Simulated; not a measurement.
# SnAu5: a trial structure relaxed

Where does SnAu5 go from the start given, structure reported for this formula (R32, No. 155)?

Computed with an electronic-structure code (DFT PBE, scalar-relativistic, plane waves, PAW, unless a step's input says otherwise).

### 1 The structure to begin with

The structure is trigonal, space group R32 (No. 155). The conventional cell has a = 5.092 Å, b = 5.092 Å, c = 14.333 Å, α = 90.00°, β = 90.00°, γ = 120.00°. Sn (site symmetry 32) is surrounded by 12 Au at 2.94 Å. Au (site symmetry 3) is surrounded by 9 Au at 2.91 to 2.94 Å and 3 Sn at 2.94 Å. Around Au (site symmetry 2) lie 10 Au at 2.88 to 2.97 Å and 2 Sn at 2.94 Å.

As a file:

```
Sn Au
1.0
     2.54600    1.46993    4.77767
    -2.54600    1.46993    4.77767
     0.00000   -2.93987    4.77767
Sn Au
1 5
Direct
  0.00000 0.00000 0.00000
  0.66930 0.66930 0.66930
  0.33070 0.33070 0.33070
  0.50000 0.17365 0.82635
  0.82635 0.50000 0.17365
  0.17365 0.82635 0.50000
```

### 2 Quick check of gap, pressure and forces

Input file input.yaml:

```yaml
crystal:
  lattice:
    - [2.5459997064, 1.4699336158, 4.77767]
    - [-2.5459997064, 1.4699336158, 4.77767]
    - [0.0, -2.9398672317, 4.77767]
  atoms:
    - { symbol: Sn, position: [0.0, 0.0, 0.0] }
    - { symbol: Au, position: [0.6693, 0.6693, 0.6693] }
    - { symbol: Au, position: [0.3307, 0.3307, 0.3307] }
    - { symbol: Au, position: [0.5, 0.17365, 0.82635] }
    - { symbol: Au, position: [0.82635, 0.5, 0.17365] }
    - { symbol: Au, position: [0.17365, 0.82635, 0.5] }
basis:
  ecutwfc: 420
kpoints:
  mp_grid: { grid: [6, 6, 6] }
hamiltonian:
  xc: pbe
scf:
  occupations: { method: gaussian, width: 0.1 }
  lower_state_search: "off"
output:
  forces: true
  stress: true
  eigenvalues: true
```

Run with:

```
$ dft run input.yaml --threads 1 --pin off --max-ram 2560MiB --backend cpu --events-out ev --progress --plain --runs-dir out
```

The log of the run, cut to the lines that bear on the results:

```text
Warning: RAYON_NUM_THREADS=1 ignored (pool sized by the plan → 1); use --threads N
[...]
Pseudopotentials: kind: paw
Pseudopotential: Sn, paw, valence charge 14, recommended cutoff 420 eV (normal), Sn.paw
Pseudopotential: Au, paw, valence charge 19, recommended cutoff 420 eV (normal), Au.paw
Functional definition: PBE
[...]
Crystal: 6 atoms, lattice volume = 107.281 Å³
Basis set: ecut = 420 eV, 2121 PW (Γ), exchange–correlation on 80×80×80 points (8 copies of the dense FFT grid, shifted against one another)
Bands: 66, of which v1, the nominal top of the filled ones, is band 55 counted from 1 (54 counted from 0)
Symmetry: 6 space group operations
Space group: R32 (ITA 155), of the structure as read, at distance tolerance 4.8e-5 Å
[...]
SCF converged after 6 iterations
Free energy (F): -71770.932506 eV
[...]
E sigma→0 (E₀):  -71770.924010 eV
Entropy (-TS):   -0.016992 eV (-2.832 meV/atom)
Fermi energy:    19.522949 eV
[...]
--- Forces (eV/Å), atoms counted from 1 ---
  atom   1  Sn     0.00000000    -0.00000000     0.00000000
  atom   2  Au     0.00000000    -0.00000000     0.04472872
  atom   3  Au     0.00000000     0.00000000    -0.04472872
  atom   4  Au     0.04325285    -0.07491613    -0.00000000
  atom   5  Au     0.04325285     0.07491613     0.00000000
  atom   6  Au    -0.08650569     0.00000000     0.00000000
[...]
--- Stress (GPa, compression-positive) ---
        8.276231       0.000000       0.000000
        0.000000       8.276231       0.000000
       -0.000000       0.000000       7.334493
  P = ⅓ Tr σ = 7.9623 GPa (79.623 kbar)
--- Band table (eV; the first three rows and the last of 32) ---
[...]
```

Run time: 21 s. Hardware: 1 thread of Arm Neoverse V1, shared host; peak memory 0.44 GiB.

Read-out: pressure 8.0 GPa, largest force 0.09 eV/Å, gap on this mesh none (metal). Stress or forces are large, so a loose relaxation on a coarse mesh comes first.

(Part 1 of 3 ends here.)
